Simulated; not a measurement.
# Zr2Al: densities and their differences

For Zr2Al at its listed geometry, this session asks how the density differs from that of free atoms, which states sit where, how the density follows a moved atom, how charge passes between sublattices and how expansion changes the bonding charge.

Program: an electronic-structure code. Level of theory: DFT PBE, scalar-relativistic, plane waves, PAW. These are calculated values, not measurements.

**1. The starting structure**

Symmetry: I4/mcm, No. 140, tetragonal system. Conventional cell: a = 6.847 Å, b = 6.847 Å, c = 5.377 Å, α = 90.00°, β = 90.00°, γ = 90.00°. Zr (site symmetry m2m) has 4 Al at 2.93 Å and 7 Zr at 2.93 to 3.40 Å as nearest neighbours. Al (site symmetry 422) has 2 Al at 2.69 Å and 8 Zr at 2.93 Å as nearest neighbours.

Structure file:

```xyz
6
Lattice="0.0000 0.0000 5.3770 -3.4234 3.4234 2.6885 -3.4234 -3.4234 2.6885" Properties=species:S:1:pos:R:3 pbc="T T T"
Zr   -2.3868   -1.0366    2.6885
Zr   -4.4601   -1.0366    5.3770
Zr   -4.4601    1.0366    8.0655
Zr   -2.3868    1.0366    5.3770
Al    0.0000    0.0000    1.3443
Al    0.0000    0.0000    4.0328
```

The structure comes from the Materials Project (structure only).

**2. The base run**

input.yaml

```yaml
crystal:
  lattice:
    - [0.0, 0.0, 5.3770330068]
    - [-3.4234439172, 3.4234439172, 2.6885165034]
    - [-3.4234439172, -3.4234439172, 2.6885165034]
  atoms:
    - { symbol: Zr, position: [0.15140117, 0.19719766, 0.5] }
    - { symbol: Zr, position: [0.34859883, 0.5, 0.80280234] }
    - { symbol: Zr, position: [0.84859883, 0.80280234, 0.5] }
    - { symbol: Zr, position: [0.65140117, 0.5, 0.19719766] }
    - { symbol: Al, position: [0.25, 0.0, 0.0] }
    - { symbol: Al, position: [0.75, 0.0, 0.0] }
basis:
  ecutwfc: 420
  fft_grid_basis: typed
kpoints:
  mp_grid: { grid: [8, 8, 8] }
hamiltonian:
  xc: pbe
  pseudopotentials: { kind: paw }
scf:
  occupations: { method: gaussian, width: 0.05 }
output:
  forces: true
  stress: true
  eigenvalues: true
  bader: true
  write_density: true
  volumetric_format: npy
  elf: true
```

Started as:

```console
dft run input.yaml --threads 2 --pin off --max-ram 4096MiB --backend cpu --events-out ev --progress --plain --runs-dir out
```

Log, cut to the lines that bear on the results:

```text
Warning: RAYON_NUM_THREADS=2 ignored (pool sized by the plan → 2); use --threads N
[...]
Pseudopotentials: kind: paw
Pseudopotential: Zr, paw, valence charge 12, recommended cutoff 420 eV (normal), Zr.paw
Pseudopotential: Al, paw, valence charge 3, recommended cutoff 420 eV (normal), Al.paw
Functional definition: PBE
[...]
Crystal: 6 atoms, lattice volume = 126.037 Å³
Basis set: ecut = 420 eV, 2485 PW (Γ), exchange–correlation on 72×80×80 points (8 copies of the dense FFT grid, shifted against one another)
Bands: 33, of which v1, the nominal top of the filled ones, is band 27 counted from 1 (26 counted from 0)
Symmetry: 16 space group operations
Space group: I4/mcm (ITA 140), of the structure as read, at distance tolerance 5.0e-5 Å
k-points: 59 of 512
[...]
SCF iter   1: F=—  HF=-17812.279111 eV  |F-HF|=—  |Δ(HF+E_count)|=         —  Δρ=2.92e-3  dr2=1.50e-2  ethr=1.77e-3  ⟨swp⟩=5.5  Hψ=8185  notcnv=0
[...]
SCF iter   6: F=-17812.277708 eV  HF=-17812.277708 eV  |F-HF|=5.13e-10  |Δ(HF+E_count)|=   1.67e-8  Δρ=1.62e-6  dr2=3.09e-9  ethr=1.85e-10  ⟨swp⟩=7.9  Hψ=6832  notcnv=0
[...]
SCF converged after 6 iterations
Free energy (F): -17812.277708 eV
[...]
E sigma→0 (E₀):  -17812.274641 eV
Entropy (-TS):   -0.006133 eV (-1.022 meV/atom)
Fermi energy:    11.677378 eV
[...]
--- Forces (eV/Å), atoms counted from 1 ---
  atom   1  Zr     0.01219139    -0.01219139     0.00000000
  atom   2  Zr    -0.01219139    -0.01219139     0.00000000
  atom   3  Zr    -0.01219139     0.01219139     0.00000000
  atom   4  Zr     0.01219139     0.01219139     0.00000000
  atom   5  Al     0.00000000     0.00000000     0.00000000
  atom   6  Al     0.00000000     0.00000000     0.00000000
[...]
--- Stress (GPa, compression-positive) ---
       -0.018999       0.000000       0.000000
        0.000000      -0.018999       0.000000
        0.000000       0.000000       0.634585
  P = ⅓ Tr σ = 0.1989 GPa (1.989 kbar)
--- Band table (eV; the first three rows and the last of 59) ---
[...]
--- Bader charges: 6 sites ---
  site symbol  charge [e]  shift [e]
     0     Zr      0.5713     0.0000
     1     Zr      0.5713     0.0000
     2     Zr      0.5713     0.0000
     3     Zr      0.5713     0.0000
     4     Al     -1.1423     0.0000
     5     Al     -1.1430     0.0000
  estimated error of the sums over rays = 4.8e-4 e
```

It took 28 s on 2 threads of Intel Xeon at 2.70GHz, shared host; peak memory 0.54 GiB.

**3. The fields of the base run**

Axes a, b and c in the maps are those of this run's conventional cell (a, b, c = 6.847, 6.847, 5.377 Å).

Density in a lattice plane of the grid's cell (edges 6.85 and 6.85 Å, at 0.000 of the third edge), which holds Zr.

Ten even steps from '0' (0.13 e/Å³) to '9' (4.06 e/Å³):
```
000000135521000000000000
000000489973000000000000
000001597894000000000000
000000489973000000001100
000000135531000000135531
000000001100000000489973
000000000000000001597894
000000000000000000489973
000000000000000000135521
000000000000000000000000
012553100000000000000000
037998400000000000000000
049879510000000000000000
037998400000000110000000
013553100000013553100000
000110000000037998400000
000000000000049879510000
000000000000037998400000
000000000000012553100000
000000000000000000000000
```
Columns run along the first of these edges and rows up along the second, over one cell in 24 and 20 even steps from the bottom left corner. Atoms in the plane (fractional): Zr at (0.15, 0.35), Zr at (0.35, 0.85), Zr at (0.85, 0.65), Zr at (0.65, 0.15).

ELF in the same plane.

Ten even steps from ' ' (0.10) to '@' (0.80):
```
%%%%##==..  ==%%@@@@##--    ..    ....--++**##%%
####**--  ::%%@@####@@##..  ::======------==++**
==++++::  ==@@##  ..%%@@::  --++++--::..  ....--
..--==::  --%%@@**##@@##..  --==--..  ::--::..  
  ..----....==%%@@@@##--  ..----....==%%@@@@##--
..  --==--..  ::--::..  ..--==::  --%%@@**##@@##
::  --++++--::..  ....--==++++::  ==@@##  ..%%@@
..  ::======------==++**####**--  ::%%@@####@@##
    ..    ....--++**##%%%%%%##==..  ==%%@@@@##--
    ..::::..  ..--**##%%%%%%##**--..  ..::::..  
  --##@@@@%%==  ..==##%%%%%%##**++--....    ..  
..##@@####@@%%::  --**####**++==------======::  
::@@%%..  ##@@==  ::++++==--....  ..::--++++--  
..##@@##**@@%%--  ::==--..  ..::--::  ..--==--  
  --##@@@@%%==....----..  --##@@@@%%==....----..
..  ..::--::  ..--==--  ..##@@##**@@%%--  ::==--
==--....  ..::--++++--  ::@@%%..  ##@@==  ::++++
##**++==------======::  ..##@@####@@%%::  --**##
%%%%##**++--....    ..    --##@@@@%%==  ..==##%%
%%%%##**--..  ..::::..      ..::::..  ..--**##%%
```
Columns run along the first of these edges and rows up along the second, over one cell in 24 and 20 even steps from the bottom left corner. Atoms in the plane (fractional): Zr at (0.15, 0.35), Zr at (0.35, 0.85), Zr at (0.85, 0.65), Zr at (0.65, 0.15).

Both are smooth fields of the valence electrons: close to the nuclei they are not physical.

Maxima of ELF outside the ion cores: 0.74 beside Al, off the lines to its neighbours, 1.1 Å from Al; 0.74 between the atoms, 1.9 Å from Zr; 0.71 on the Al–Al line, 1.3 Å from Al.

The reference for the deformation density is the superposition of neutral spherical atoms (taken from a run stopped after its first cycle, not shown).

Deformation density: the crystal less neutral atoms. These are valence pseudo-densities (PAW): inside the atomic spheres they are not the true ones.

Deformation density in a lattice plane of the grid's cell (edges 5.38 and 5.54 Å, at 0.000 of the third edge), which holds Al.

Values in 10⁻³ e/Å³, 12 rows by 12 columns:
```
 18.04  16.72 -26.93 -60.17 -62.73 -25.70  18.04  16.72 -26.93 -60.17 -62.73 -25.70
 12.38  21.97  12.38  -2.98 -11.31  -2.98  12.38  21.97  12.38  -2.98 -11.31  -2.98
 18.34   9.47   8.78  17.45  24.81  24.89  18.34   9.47   8.78  17.45  24.81  24.89
 17.50  -3.16 -17  -3.16  17.50  25.34  17.50  -3.16 -17  -3.16  17.50  25.34
  3.30  -9.50 -28.36 -28.06  -8.98   3.12   3.30  -9.50 -28.36 -28.06  -8.98   3.12
 -6.07 -11.59 -22.26 -37.96 -22.26 -11.59  -6.07 -11.59 -22.26 -37.96 -22.26 -11.59
  3.30   3.12  -8.98 -28.06 -28.36  -9.50   3.30   3.12  -8.98 -28.06 -28.36  -9.50
 17.50  25.34  17.50  -3.16 -17  -3.16  17.50  25.34  17.50  -3.16 -17  -3.16
 18.34  24.89  24.81  17.45   8.78   9.47  18.34  24.89  24.81  17.45   8.78   9.47
 12.38  -2.98 -11.31  -2.98  12.38  21.97  12.38  -2.98 -11.31  -2.98  12.38  21.97
 18.04 -25.70 -62.73 -60.17 -26.93  16.72  18.04 -25.70 -62.73 -60.17 -26.93  16.72
 25.16  -8.93 -65.49 -53.01 -65.49  -8.93  25.16  -8.93 -65.49 -53.01 -65.49  -8.93
```
Columns run along the first of these edges and rows up along the second, over one cell in 12 and 12 even steps from the bottom left corner. Atoms in the plane (fractional): Al at (0.25, 0.00), Al at (0.75, 0.00).

**What does the deformation density say about the bonding?**

Al–Al (2.69 Å): Δρ is +0.03 e/Å³ at the midpoint. Al–Zr (2.93 Å): Δρ is +0.01 e/Å³ at the midpoint. Zr–Zr (2.93 Å): Δρ is −0.03 e/Å³ at the midpoint. Outside the cores the largest gain is 0.05 e/Å³, 1.9 Å from a Zr nucleus, and the largest loss 0.04 e/Å³, at the edge of the Zr core regions. The rearranged charge, half the integral of |Δρ|, is about 0.18 e an atom. Bader charges: Zr +0.57 and Al −1.14 e.

**4. Energy-resolved densities and projections**

The windows are set from the levels of the base run, in eV from its Fermi level.

Edit input.yaml of step 2 so:

```diff
@@ -22,9 +22,26 @@
   occupations: { method: gaussian, width: 0.05 }
+  n_extra_bands: 6
 output:
   forces: true
-  stress: true
+  stress: false
   eigenvalues: true
-  bader: true
-  write_density: true
+  bader: false
+  write_density: false
   volumetric_format: npy
-  elf: true
+  band_densities:
+    - { e_range: [-0.25, 0.25] }
+    - { e_range: [-1.2, 0.0] }
+    - { e_range: [-7.37, -4.9] }
+    - { e_range: [-4.9, -2.45] }
+    - { e_range: [-26.81, -25.99] }
+  dos:
+    e_range: [-30, 8]
+    de: 0.02
+    method: { smearing: { sigma: 0.03, scheme: gaussian } }
+    projected: { site_lists: { Al: [Al], Zr: [Zr] } }
+checkpoint:
+  read: start.run
+  write: ck
+  compress: false
+  write_wavefunctions: false
+  write_every: 100000
```

Started as:

```console
dft run input.yaml --threads 2 --pin off --max-ram 4096MiB --backend cpu --events-out ev --progress --plain --runs-dir out
```

Log, cut to the lines that bear on the results:

```text
Warning: RAYON_NUM_THREADS=2 ignored (pool sized by the plan → 2); use --threads N
scf.n_extra_bands = 6 over 27 filled bands (N_el = 54.0): the run solves 33 bands
[...]
Pseudopotentials: kind: paw
Pseudopotential: Zr, paw, valence charge 12, recommended cutoff 420 eV (normal), Zr.paw
Pseudopotential: Al, paw, valence charge 3, recommended cutoff 420 eV (normal), Al.paw
Functional definition: PBE
[...]
Crystal: 6 atoms, lattice volume = 126.037 Å³
Basis set: ecut = 420 eV, 2485 PW (Γ), exchange–correlation on 72×80×80 points (8 copies of the dense FFT grid, shifted against one another)
Bands: 33, of which v1, the nominal top of the filled ones, is band 27 counted from 1 (26 counted from 0)
Symmetry: 16 space group operations
Space group: I4/mcm (ITA 140), of the structure as read, at distance tolerance 5.0e-5 Å
k-points: 59 of 512
[...]
Fermi energy:    11.677378 eV
[...]
--- Forces (eV/Å), atoms counted from 1 ---
  atom   1  Zr     0.01218880    -0.01218880     0.00000000
  atom   2  Zr    -0.01218880    -0.01218880     0.00000000
  atom   3  Zr    -0.01218880     0.01218880     0.00000000
  atom   4  Zr     0.01218880     0.01218880     0.00000000
  atom   5  Al     0.00000000     0.00000000     0.00000000
  atom   6  Al     0.00000000     0.00000000     0.00000000
[...]
--- Band table (eV; the first three rows and the last of 59) ---
[...]
--- Band densities, each state counted as filled ---
  window                                       electrons  max residual (eV)  cut levels
  e_range: [-0.25, 0.25]                        3.476562             1.2e-4           0
  e_range: [-1.2, 0]                           11.601562             1.9e-6           0
  e_range: [-7.37, -4.9]                        2.500000             4.5e-7           0
  e_range: [-4.9, -2.45]                        3.859375             5.1e-7           0
  e_range: [-26.81, -25.99]                    24.000000             9.6e-7           0
```

Wall time 8.4 s (2 threads of Intel Xeon at 2.70GHz, shared host); peak memory 0.53 GiB.

```csv
window (eV from the Fermi level),what it holds,electrons a cell,main Löwdin character
−26.8 to −26.0 eV,a separate group of bands (semicore or deep states),24.00,Zr 4p (over 95 %)
−7.4 to −4.9 eV,the lower third of the occupied valence band,2.50,"Al 3s (45 %), Zr 5s (20 %) and Al 3p (15 %)"
−4.9 to −2.5 eV,the middle third of the occupied valence band,3.86,"Zr 4d (30 %), Al 3p (30 %) and Zr 5s (20 %)"
−1.2 to 0.0 eV,the filled states just under the Fermi level,11.60,Zr 4d (75 %) and Al 3p (20 %)
−0.25 to +0.25 eV,the states at the Fermi level,3.48,Zr 4d (75 %) and Al 3p (15 %)
```

Density of the states at the Fermi level, scaled to one electron a cell, in a lattice plane of the grid's cell (edges 5.38 and 5.54 Å, at 0.000 of the third edge), which holds Al.

Values in 10⁻³ per Å³, 12 rows by 12 columns:
```
 6.68  6.64  4.97  1.56  1.39  5.07  6.68  6.64  4.97  1.56  1.39  5.07
 5.69  5.42  5.69  5.86  5.50  5.86  5.69  5.42  5.69  5.86  5.50  5.86
 5.69  4.88  4.86  5.69  6.73  6.71  5.69  4.88  4.86  5.69  6.73  6.71
 6.73  5.68  5.37  5.68  6.73  7.34  6.73  5.68  5.37  5.68  6.73  7.34
 8.29  7.89  8.55  8.63  7.93  8.30  8.29  7.89  8.55  8.63  7.93  8.30
 9.08  9.06 10.35 12.70 10.35  9.06  9.08  9.06 10.35 12.70 10.35  9.06
 8.29  8.30  7.93  8.63  8.55  7.89  8.29  8.30  7.93  8.63  8.55  7.89
 6.73  7.34  6.73  5.68  5.37  5.68  6.73  7.34  6.73  5.68  5.37  5.68
 5.69  6.71  6.73  5.69  4.86  4.88  5.69  6.71  6.73  5.69  4.86  4.88
 5.69  5.86  5.50  5.86  5.69  5.42  5.69  5.86  5.50  5.86  5.69  5.42
 6.68  5.07  1.39  1.56  4.97  6.64  6.68  5.07  1.39  1.56  4.97  6.64
 7.32  6.52  1.17  0.69  1.17  6.52  7.32  6.52  1.17  0.69  1.17  6.52
```
Columns run along the first of these edges and rows up along the second, over one cell in 12 and 12 even steps from the bottom left corner. Atoms in the plane (fractional): Al at (0.25, 0.00), Al at (0.75, 0.00).

Löwdin projections on the PAW files' atomic orbitals give Zr 4d (75 %) and Al 3p (15 %). In space (atomic cells sized by Bader volumes) the density divides as Zr about 80 % and Al about 20 %. The states are spread widely through the cell.

**5. Moving Al6 by 0.15 Å**

The shift is (0.120, 0.089, -0.006) Å; all periodic copies of the atom move with it.

Edit input.yaml of step 2 so:

```diff
@@ -11,3 +11,3 @@
     - { symbol: Al, position: [0.25, 0.0, 0.0] }
-    - { symbol: Al, position: [0.75, 0.0, 0.0] }
+    - { symbol: Al, position: [0.7664597448, -0.0045679439, -0.0306178108] }
 basis:
@@ -29,2 +29 @@
   volumetric_format: npy
-  elf: true
```

Started as:

```console
dft run input.yaml --threads 2 --pin off --max-ram 4096MiB --backend cpu --events-out ev --progress --plain --runs-dir out
```

Log, cut to the lines that bear on the results:

```text
Warning: RAYON_NUM_THREADS=2 ignored (pool sized by the plan → 2); use --threads N
[...]
Pseudopotentials: kind: paw
Pseudopotential: Zr, paw, valence charge 12, recommended cutoff 420 eV (normal), Zr.paw
Pseudopotential: Al, paw, valence charge 3, recommended cutoff 420 eV (normal), Al.paw
Functional definition: PBE
[...]
Crystal: 6 atoms, lattice volume = 126.037 Å³
Basis set: ecut = 420 eV, 2485 PW (Γ), exchange–correlation on 72×80×80 points (8 copies of the dense FFT grid, shifted against one another)
Bands: 33, of which v1, the nominal top of the filled ones, is band 27 counted from 1 (26 counted from 0)
Symmetry: 1 space group operations
Space group: P1 (ITA 1), of the structure as read, at distance tolerance 5.0e-5 Å
k-points: 260 of 512 (time reversal used)
[...]
Entropy (-TS):   -0.006563 eV (-1.094 meV/atom)
Fermi energy:    11.678016 eV
[...]
--- Forces (eV/Å), atoms counted from 1 ---
  atom   1  Zr     0.28975889     0.32059085     0.22854821
  atom   2  Zr     0.07486882    -0.02464586     0.03691829
  atom   3  Zr     0.38199452     0.31066659    -0.26452574
  atom   4  Zr     0.12394835     0.03883234    -0.03174475
  atom   5  Al     0.01458820     0.01093397    -0.02314531
  atom   6  Al    -0.88516661    -0.65638680     0.05394918
[...]
--- Stress (GPa, compression-positive) ---
        0.272061       0.132558      -0.040560
        0.132558       0.222522       0.009395
       -0.040560       0.009395       0.780089
  P = ⅓ Tr σ = 0.4249 GPa (4.249 kbar)
--- Band table (eV; the first three rows and the last of 260) ---
[...]
--- Bader charges: 6 sites ---
  site symbol  charge [e]  shift [e]
     0     Zr      0.5664     0.0001
     1     Zr      0.5657     0.0000
     2     Zr      0.5646     0.0001
     3     Zr      0.5734     0.0000
     4     Al     -1.1364     0.0002
     5     Al     -1.1337     0.0000
  estimated error of the sums over rays = 6.9e-4 e
```

Run time: 77 s. Hardware: 2 threads of Intel Xeon at 2.70GHz, shared host; peak memory 0.99 GiB.

Change of the density less the rigid motion of the neutral atom's own density.

About 0.10 e is rearranged in the cell. 

The force on it changes by 1.10 eV/Å along the move, against it: a stiffness of about 7.4 eV/Å² for this sublattice shift.

**6. The crystal without its Al atoms**

The atoms left keep their places in the same cell.

Edit input.yaml of step 2 so:

```diff
@@ -10,4 +10,2 @@
     - { symbol: Zr, position: [0.65140117, 0.5, 0.19719766] }
-    - { symbol: Al, position: [0.25, 0.0, 0.0] }
-    - { symbol: Al, position: [0.75, 0.0, 0.0] }
 basis:
@@ -21,3 +19,3 @@
 scf:
-  occupations: { method: gaussian, width: 0.05 }
+  occupations: { method: gaussian, width: 0.1 }
 output:
@@ -29,2 +27 @@
   volumetric_format: npy
-  elf: true
```

Started as:

```console
dft run input.yaml --threads 2 --pin off --max-ram 4096MiB --backend cpu --events-out ev --progress --plain --runs-dir out
```

Log, cut to the lines that bear on the results:

```text
Warning: RAYON_NUM_THREADS=2 ignored (pool sized by the plan → 2); use --threads N
[...]
Pseudopotentials: kind: paw
Pseudopotential: Zr, paw, valence charge 12, recommended cutoff 420 eV (normal), Zr.paw
Functional definition: PBE
[...]
Crystal: 4 atoms, lattice volume = 126.037 Å³
Basis set: ecut = 420 eV, 2485 PW (Γ), exchange–correlation on 72×80×80 points (8 copies of the dense FFT grid, shifted against one another)
Bands: 29, of which v1, the nominal top of the filled ones, is band 24 counted from 1 (23 counted from 0)
Symmetry: 16 space group operations
Space group: I4/mcm (ITA 140), of the structure as read, at distance tolerance 5.0e-5 Å
k-points: 59 of 512
[...]
SCF iter   1: F=—  HF=-16732.766892 eV  |F-HF|=—  |Δ(HF+E_count)|=         —  Δρ=2.99e-3  dr2=1.02e-2  ethr=1.77e-3  ⟨swp⟩=4.1  Hψ=6612  notcnv=0
[...]
SCF iter   6: F=-16732.765702 eV  HF=-16732.765702 eV  |F-HF|=1.66e-8  |Δ(HF+E_count)|=   2.03e-7  Δρ=6.51e-6  dr2=6.22e-8  ethr=2.08e-10  ⟨swp⟩=3.7  Hψ=7334  notcnv=0
[...]
SCF converged after 6 iterations
Free energy (F): -16732.765702 eV
[...]
E sigma→0 (E₀):  -16732.745745 eV
Entropy (-TS):   -0.039915 eV (-9.979 meV/atom)
Fermi energy:    9.621356 eV
[...]
--- Forces (eV/Å), atoms counted from 1 ---
  atom   1  Zr    -0.13739209     0.13739209    -0.00000000
  atom   2  Zr     0.13739209     0.13739209    -0.00000000
  atom   3  Zr     0.13739209    -0.13739209     0.00000000
  atom   4  Zr    -0.13739209    -0.13739209     0.00000000
[...]
--- Stress (GPa, compression-positive) ---
      -11.793026       0.000000      -0.000000
        0.000000     -11.793026      -0.000000
       -0.000000       0.000000     -10.315615
  P = ⅓ Tr σ = -11.3006 GPa (-113.006 kbar)
--- Band table (eV; the first three rows and the last of 59) ---
[...]
--- Bader charges: 4 sites ---
  site symbol  charge [e]  shift [e]
     0     Zr     -0.0001     0.0000
     1     Zr      0.0000     0.0000
     2     Zr      0.0001     0.0000
     3     Zr      0.0001     0.0000
  estimated error of the sums over rays = 3.4e-4 e
```

Wall time 25 s (2 threads of Intel Xeon at 2.70GHz, shared host); peak memory 0.5 GiB.

[end of part 1 of 2]
